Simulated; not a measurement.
# CoMo (P-6m2): notebook, part 3 of 3

### 5 Single point, PBEsol, collinear spin, ferromagnetic start

input.yaml

```yaml
crystal:
  lattice:
    - [2.6949279053, 0.0, 0.0]
    - [-1.3474639526, 2.3338760273, 0.0]
    - [0.0, 0.0, 4.183618]
  atoms:
    - { symbol: Mo, position: [0.3333333333, 0.6666666667, 0.0], spin: 0.7333333333 }
    - { symbol: Co, position: [0.6666666667, 0.3333333333, 0.5], spin: 1.4666666667 }
hamiltonian:
  xc: pbesol
  pseudopotentials: { kind: paw }
magnetization:
  spin_polarized: true
  initial_magnetization: 2.2
  spin_locking: { lock_magnetization: hard }
kpoints:
  mp_grid: { grid: [9, 9, 6] }
scf:
  occupations: { method: fermi_dirac, width: 0.05 }
  lower_state_search: "off"
output:
  forces: true
  stress: true
  eigenvalues: true
  write_density: true
  write_potential: true
  elf: true
  volumetric_format: npy
```

Potentials or basis: built-in PAW.

Run with:

```
dft run input.yaml --threads 2 --pin off --max-ram 5632MiB --backend cpu --events-out ev --progress --plain --runs-dir out
```

Output:

```text
Warning: output.stress: scf.convergence.dr2_threshold = 1e-7 eV (the SCF's general default) is looser than the 2e-10 eV advised for a printed stress (1e-10 eV for each atom of the cell: 2). What an SCF threshold leaves in a stress goes as its square root, and in the free energy as the threshold itself, and one threshold admits the most on a small cell: of the crystals measured, under no hybrid functional and no lock of the moments, on runs that ended without the residual-converged pass, on stresses that held no estimate of that error, the worst erred by over 100 MPa in a component at 1e-7 eV an atom and by under 5 at 1e-10. Set scf.convergence.dr2_threshold to 2e-10 eV or tighter. The threshold is an SCF's pass mark: one that does not reach it within its budget of iterations ends unconverged, or closes short of it on a stop that the run arms, and scf.convergence.dr2_threshold's page says what that costs each kind of run
Warning: RAYON_NUM_THREADS=2 ignored (pool sized by the plan → 2); use --threads N
Engine: dft, aarch64-unknown-linux-gnu
Pseudopotentials: kind: paw
Pseudopotential: Mo, paw, valence charge 14, recommended cutoff 420 eV (normal), Mo.paw
Pseudopotential: Co, paw, valence charge 17, recommended cutoff 420 eV (normal), Co.paw
Functional definition: PBEsol
  exchange = pbesol_x
  correlation = pbesol_c
Crystal: 2 atoms, lattice volume = 26.313 Å³
Basis set: ecut = 420 eV, 535 PW (Γ), exchange–correlation on 40×40×60 points (8 copies of the dense FFT grid, shifted against one another)
Bands: 21, of which v1, the nominal top of the filled ones, is band 16 counted from 1 (15 counted from 0)
Symmetry: 12 space group operations
Space group: P-6m2 (ITA 187), of the structure as read, at distance tolerance 3.0e-5 Å
Magnetic group: BNS 187.209 (UNI 1439), of the structure as read, at distance tolerance 3.0e-5 Å
k-points: 48 of 486 (time reversal used)
Non-local potential: Mo, projectors of the file, l = 0: 3, l = 1: 2, l = 2: 2, l = 3: 1
Non-local potential: Co, projectors of the file, l = 0: 3, l = 1: 2, l = 2: 3, l = 3: 1
PAW form: soft (Blöchl's): semilocal exchange-correlation on the pseudo side does not see the compensation charge
PAW frozen core: Mo, regenerated for the run's functional, and the local potential with it (the file was generated under x = pbe(κ = 0.804, μ = 0.2195149727645171), c = pbe(β = 0.06672455060314922))
PAW frozen core: Co, regenerated for the run's functional, and the local potential with it (the file was generated under x = pbe(κ = 0.804, μ = 0.2195149727645171), c = pbe(β = 0.06672455060314922))
PAW one-centre angular grid: Mo, 590 points (default); XC on 64 Gauss nodes
PAW one-centre angular grid: Co, 590 points (default); XC on 64 Gauss nodes
Initial density: superposition of atomic densities (chi_scale 0.1, normalization cell)
Starting moments: Σ|m| = 2.2 μB on 2 of 2 sites
Initial wavefunctions: pseudopotential atomic-orbital guess
Functional: x = pbesol(κ = 0.804, μ = 0.12345679012345678), c = pbesol(β = 0.046)
SCF iter   1: F=—  HF=-9991.483153 eV  |F-HF|=—  |Δ(HF+E_count)|=         —  Δρ=1.24e-1 (↑8.59e-2 ↓1.24e-1)  dr2=1.69e1  dr2_m=2.39e-1  M=2.200 μB ∫|m|=2.200 μB  β_m=0.30  ethr=3.10e-3  ⟨swp⟩=4.7  Hψ=7931  notcnv=0
preconditioner: auto → none  [metal: Δε(μ)=0.024 eV  Ē_g=6.882 eV  σ=0.050 eV  W_gap=0.12  n_scr=8 (ndim 8)  ℏωp=28.0 eV  f_vac=0.000  D(μ)=1.71/eV (n_scr^D=22)  sad-step TF]
SCF iter   2: F=—  HF=-9990.424218 eV  |F-HF|=—  |Δ(HF+E_count)|=    1.06e0  Δρ=1.20e-1 (↑6.68e-2 ↓1.20e-1)  dr2=4.75e0  dr2_m=3.02e-1  M=2.200 μB ∫|m|=2.201 μB  β_m=0.24  ethr=3.10e-3  ⟨swp⟩=3.1  Hψ=4869  notcnv=0  defer=52
SCF iter   3: F=—  HF=-9989.734191 eV  |F-HF|=—  |Δ(HF+E_count)|=   6.90e-1  Δρ=5.26e-2 (↑2.30e-2 ↓5.26e-2)  dr2=5.33e-1  dr2_m=1.78e-1  M=2.200 μB ∫|m|=2.201 μB  β_m=0.35  ethr=3.10e-3  ⟨swp⟩=2.3  Hψ=3918  notcnv=0  defer=43
SCF iter   4: F=—  HF=-9989.657129 eV  |F-HF|=—  |Δ(HF+E_count)|=   7.71e-2  Δρ=2.88e-2 (↑1.09e-2 ↓2.88e-2)  dr2=1.11e-1  dr2_m=8.24e-2  M=2.200 μB ∫|m|=2.202 μB  β_m=0.56  ethr=1.72e-3  ⟨swp⟩=2.3  Hψ=3403  notcnv=0  defer=39
SCF iter   5: F=—  HF=-9989.668144 eV  |F-HF|=—  |Δ(HF+E_count)|=   1.10e-2  Δρ=1.34e-2 (↑2.86e-3 ↓1.34e-2)  dr2=3.08e-2  dr2_m=1.53e-2  M=2.200 μB ∫|m|=2.204 μB  β_m=0.58  ethr=3.59e-4  ⟨swp⟩=2.0  Hψ=2725  notcnv=0  defer=39
SCF iter   6: F=—  HF=-9989.668546 eV  |F-HF|=—  |Δ(HF+E_count)|=   4.02e-4  Δρ=3.82e-3 (↑3.82e-3 ↓2.32e-3)  dr2=6.61e-3  dr2_m=2.43e-4  M=2.200 μB ∫|m|=2.206 μB  β_m=0.79  ethr=9.92e-5  ⟨swp⟩=2.0  Hψ=2694  notcnv=0  defer=39
SCF iter   7: F=—  HF=-9989.668800 eV  |F-HF|=—  |Δ(HF+E_count)|=   2.54e-4  Δρ=1.37e-3 (↑1.37e-3 ↓5.94e-4)  dr2=4.78e-4  dr2_m=4.80e-5  M=2.200 μB ∫|m|=2.207 μB  β_m=0.80  ethr=2.13e-5  ⟨swp⟩=1.4  Hψ=2190  notcnv=0  defer=39
SCF iter   8: F=—  HF=-9989.668771 eV  |F-HF|=—  |Δ(HF+E_count)|=   2.95e-5  Δρ=1.12e-3 (↑3.37e-4 ↓1.12e-3)  dr2=6.38e-4  dr2_m=3.74e-5  M=2.200 μB ∫|m|=2.207 μB  β_m=0.80  ethr=1.54e-6  ⟨swp⟩=2.2  Hψ=2747  notcnv=0  defer=39
SCF iter   9: F=—  HF=-9989.668737 eV  |F-HF|=—  |Δ(HF+E_count)|=   3.35e-5  Δρ=9.82e-5 (↑5.76e-5 ↓9.82e-5)  dr2=3.27e-6  dr2_m=2.33e-7  M=2.200 μB ∫|m|=2.207 μB  β_m=0.79  ethr=1.54e-6  ⟨swp⟩=1.0  Hψ=2003  notcnv=0  defer=39
SCF iter  10: F=—  HF=-9989.668735 eV  |F-HF|=—  |Δ(HF+E_count)|=   1.73e-6  Δρ=2.20e-5 (↑9.70e-6 ↓2.20e-5)  dr2=1.07e-7  dr2_m=3.55e-8  M=2.200 μB ∫|m|=2.207 μB  β_m=0.81  ethr=1.05e-8  ⟨swp⟩=2.1  Hψ=2625  notcnv=0  defer=39
SCF iter  11: F=—  HF=-9989.668735 eV  |F-HF|=—  |Δ(HF+E_count)|=   3.70e-8  Δρ=1.97e-5 (↑8.42e-6 ↓1.97e-5)  dr2=2.00e-7  dr2_m=9.38e-9  M=2.200 μB ∫|m|=2.207 μB  β_m=0.81  ethr=3.23e-10  ⟨swp⟩=9.0  Hψ=11166  notcnv=0
iter 12 met the thresholds in force, and the SCF goes on: an eigenvalue changes by 0.87 meV, over its tolerance of 0.50 meV (output.eigenvalues, Limitations)
SCF iter  12: F=-9989.668735 eV  HF=-9989.668735 eV  |F-HF|=2.23e-8  |Δ(HF+E_count)|=   6.67e-9  Δρ=6.54e-6 (↑2.54e-6 ↓6.54e-6)  dr2=2.48e-8  dr2_m=1.04e-9  M=2.200 μB ∫|m|=2.207 μB  β_m=0.75  ethr=3.23e-10  ⟨swp⟩=5.5  Hψ=9894  notcnv=0
SCF iter  13: F=-9989.668735 eV  HF=-9989.668735 eV  |F-HF|=2.96e-9  |Δ(HF+E_count)|=   1.18e-9  Δρ=2.42e-6 (↑8.82e-7 ↓2.42e-6)  dr2=3.28e-9  dr2_m=1.51e-10  M=2.200 μB ∫|m|=2.207 μB  ethr=7.98e-11  ⟨swp⟩=5.2  Hψ=9509  notcnv=0
SCF 1 converged in 13 iterations: F = -9989.668735 eV  dr2 = 3.28e-9
SCF converged after 13 iterations
Stability checked in part: among states of this total moment the steps that led to this state did not find it unstable. No probe was made; neither looks for a lower state of another moment (fixed_total_moment; see scf.lower_state_search)
an eigenvalue changed by more than its tolerance at an iteration that met the thresholds in force, so the SCF went on 1 time: the last check found none over its tolerance
Magnetization: 2.2000 μB (16.6000 up, 14.4000 down)
Absolute magnetization: 2.2068 μB (∫|ρ↑−ρ↓|, with the PAW one-centre terms)
Spin contamination: 0.0283 ħ² per cell (⟨S²⟩ above its minimum at these occupations)
Per-site moments (μB) at R_I (Å): [(0.44541150969038096, 1.0753949918523074), (1.5890322991490198, 1.0753949918523074)]
Free energy (F): -9989.668735 eV
Harris-Foulkes:  -9989.668735 eV  (|F-HF|=2.96e-9)
Internal energy: -9989.647456 eV  (E = F + TS)
E sigma→0 (E₀):  -9989.658095 eV
Entropy (-TS):   -0.021280 eV (-10.640 meV/atom)
Fermi energy:    20.012420 (↑ 20.528342, ↓ 19.496499) eV
--- Per-component energies (eV) ---
  E_band       = -287.770114
  E_kinetic    = 896.864846
  E_local      = -3827.119576  (includes V_loc(G=0)·N_el)
  E_nonlocal   = 601.183659
  E_hartree    = 1553.583196
  E_xc         = -340.538497
  E_vxc        = -433.502118  (∫ρ·V_xc dr)
  E_paw        = -4626.580801  (= ΣΔE_a)
  E_vpaw       = -632.366367  (= ΣTr[D̂ρ^β])
  E_aug_tail   = 0.000105  (compensation charges beyond the density's cutoff)
  E_ewald      = -4247.438106
  E_core_change = 0.397719  (= ΣΔE_core)
  E_smearing   = -0.021280  (= −TS)
  E_closure    = 0.000000  (closes the sum)
  Σ components = -9989.668735   (vs F -9989.668735, Δ=0.00e0)
--- Forces (eV/Å), atoms counted from 1 ---
  atom   1  Mo    -0.00000000     0.00000000     0.00000000
  atom   2  Co     0.00000000     0.00000000     0.00000000
  max |Σ_I F_I| component: 2.62e-17 eV/Å
--- Stress (GPa, compression-positive) ---
       -0.556092       0.000000       0.000000
        0.000000      -0.556092       0.000000
        0.000000       0.000000       4.294002
  P = ⅓ Tr σ = 1.0606 GPa (10.606 kbar)
--- Band table (eV; the first three rows and the last of 96) ---
  k-point 0 ↑: bands = ["-75.7977", "-40.8690", "-39.2133", "-39.2133", "-39.0457", "-15.0161", "-14.1462", "-14.1462", "11.8696", "14.7275", "17.3380", "17.3380", "17.9428", "18.1499", "18.1499", "19.2461", "19.2461", "21.1060", "22.6707", "22.6707", "29.8205"]
  k-point 1 ↑: bands = ["-75.7977", "-40.8726", "-39.2133", "-39.2133", "-39.0412", "-15.0244", "-14.1462", "-14.1462", "12.1875", "14.7719", "17.2952", "17.2952", "17.8015", "18.0570", "18.0570", "19.4179", "19.4179", "20.2873", "22.6639", "22.6639", "30.7555"]
  k-point 2 ↑: bands = ["-75.7976", "-40.8797", "-39.2132", "-39.2132", "-39.0321", "-15.0409", "-14.1463", "-14.1463", "13.0548", "14.7451", "17.2384", "17.2384", "17.4508", "17.8741", "17.8741", "18.8526", "19.7494", "19.7494", "22.6284", "22.6284", "32.3096"]
  k-point 47 ↓: bands = ["-73.9556", "-40.2461", "-37.4170", "-37.4168", "-37.4150", "-14.8744", "-14.8683", "-14.4283", "16.4971", "16.7508", "17.4902", "17.7450", "18.4391", "18.7759", "20.0153", "20.1106", "21.1543", "22.8483", "25.4256", "28.5381", "29.9734"]
```

Run time: 5.2 s. Hardware: 2 threads of Arm Neoverse V2, shared host; peak memory 0.34 GiB.

What came out:

* Free energy: -9989.6687 eV
* Pressure: 1.1 GPa
* Net moment: 2.20 μB per cell
* Absolute moment: 2.21 μB per cell
* Site moments: Mo +0.45; Co +1.59 μB

Caveat: the total moment is fixed, so each spin has its own Fermi level; the PAW data sets come from PBE, with cores solved anew for the run's functional, which leaves a small shift of forces and pressure; the thresholds are loose for stress.

### 6 Single point, PBEsol, collinear spin, ferromagnetic start

input.yaml

```yaml
crystal:
  lattice:
    - [2.6949279053, 0.0, 0.0]
    - [-1.3474639526, 2.3338760273, 0.0]
    - [0.0, 0.0, 4.183618]
  atoms:
    - { symbol: Mo, position: [0.3333333333, 0.6666666667, 0.0], spin: 1.0 }
    - { symbol: Co, position: [0.6666666667, 0.3333333333, 0.5], spin: 2.0 }
hamiltonian:
  xc: pbesol
  pseudopotentials: { kind: paw }
magnetization:
  spin_polarized: true
  initial_magnetization: 3.0
  spin_locking: { lock_magnetization: hard }
kpoints:
  mp_grid: { grid: [9, 9, 6] }
scf:
  occupations: { method: fermi_dirac, width: 0.05 }
  lower_state_search: "off"
output:
  forces: true
  stress: true
  eigenvalues: true
```

Potentials or basis: built-in PAW.

Run with:

```
dft run input.yaml --threads 2 --pin off --max-ram 5632MiB --backend cpu --events-out ev --progress --plain --runs-dir out
```

Output:

```text
Warning: output.stress: scf.convergence.dr2_threshold = 1e-7 eV (the SCF's general default) is looser than the 2e-10 eV advised for a printed stress (1e-10 eV for each atom of the cell: 2). What an SCF threshold leaves in a stress goes as its square root, and in the free energy as the threshold itself, and one threshold admits the most on a small cell: of the crystals measured, under no hybrid functional and no lock of the moments, on runs that ended without the residual-converged pass, on stresses that held no estimate of that error, the worst erred by over 100 MPa in a component at 1e-7 eV an atom and by under 5 at 1e-10. Set scf.convergence.dr2_threshold to 2e-10 eV or tighter. The threshold is an SCF's pass mark: one that does not reach it within its budget of iterations ends unconverged, or closes short of it on a stop that the run arms, and scf.convergence.dr2_threshold's page says what that costs each kind of run
Warning: RAYON_NUM_THREADS=2 ignored (pool sized by the plan → 2); use --threads N
[... 5 set-up lines as earlier in the session ...]
[... 67 lines left out ...]
        0.000000       8.885060       0.000000
        0.000000       0.000000       7.508830
  P = ⅓ Tr σ = 8.4263 GPa (84.263 kbar)
--- Band table (eV; the first three rows and the last of 96) ---
  k-point 0 ↑: bands = ["-76.0440", "-40.8280", "-39.4832", "-39.4832", "-39.2372", "-14.9936", "-14.1243", "-14.1243", "11.7711", "14.6085", "17.0848", "17.0848", "17.7887", "17.9553", "17.9553", "19.1914", "19.1914", "21.0356", "22.6591", "22.6591", "29.7197"]
  k-point 1 ↑: bands = ["-76.0440", "-40.8322", "-39.4832", "-39.4832", "-39.2320", "-15.0020", "-14.1243", "-14.1243", "12.0891", "14.6544", "17.0465", "17.0465", "17.6466", "17.8719", "17.8719", "19.3496", "19.3496", "20.2139", "22.6511", "22.6511", "30.6555"]
  k-point 2 ↑: bands = ["-76.0439", "-40.8404", "-39.4832", "-39.4832", "-39.2218", "-15.0187", "-14.1244", "-14.1244", "12.9554", "14.6357", "16.9927", "16.9927", "17.2901", "17.7056", "17.7056", "18.7762", "19.6612", "19.6612", "22.6146", "22.6146", "32.2057"]
  k-point 47 ↓: bands = ["-73.8989", "-39.9340", "-37.3870", "-37.3852", "-37.3194", "-14.5557", "-14.5484", "-14.1269", "16.6464", "16.8513", "17.5748", "17.8611", "18.4459", "19.0501", "20.1030", "20.3539", "21.2755", "23.1080", "25.4459", "28.5888", "30.1489"]
```

Wall time 3 s (2 threads of Arm Neoverse V2, shared host); peak memory 0.32 GiB.

Results:

* Free energy: -9989.1521 eV
* Pressure: 8.4 GPa
* Net moment: 3.00 μB per cell
* Absolute moment: 3.00 μB per cell
* Site moments: Mo +0.82; Co +1.86 μB

Caveat: the total moment is fixed, so each spin has its own Fermi level; the PAW data sets come from PBE, with cores solved anew for the run's functional, which leaves a small shift of forces and pressure; the thresholds are loose for stress.

### 7 The runs side by side

```tsv
spin	fixed moment (μB)	pressure (GPa)	moment (μB)
collinear, program default start	0.0	-8.2	0.00
collinear, ferromagnetic start	0.8	-6.8	0.80
collinear, ferromagnetic start	1.5	-3.6	1.50
collinear, ferromagnetic start	2.2	1.1	2.20
collinear, ferromagnetic start	3.0	8.4	3.00
```

Alike in all rows: task single point; level PBEsol; potentials or basis built-in PAW; cell as given; k mesh 9 × 9 × 6; cutoff (eV) 420; smearing fermi-dirac 0.05 eV.

Caveats: the total moment is fixed, so each spin has its own Fermi level; the PAW data sets come from PBE, with cores solved anew for the run's functional, which leaves a small shift of forces and pressure; the thresholds are loose for stress.

Absolute energies hang on the potentials; compare differences alone.
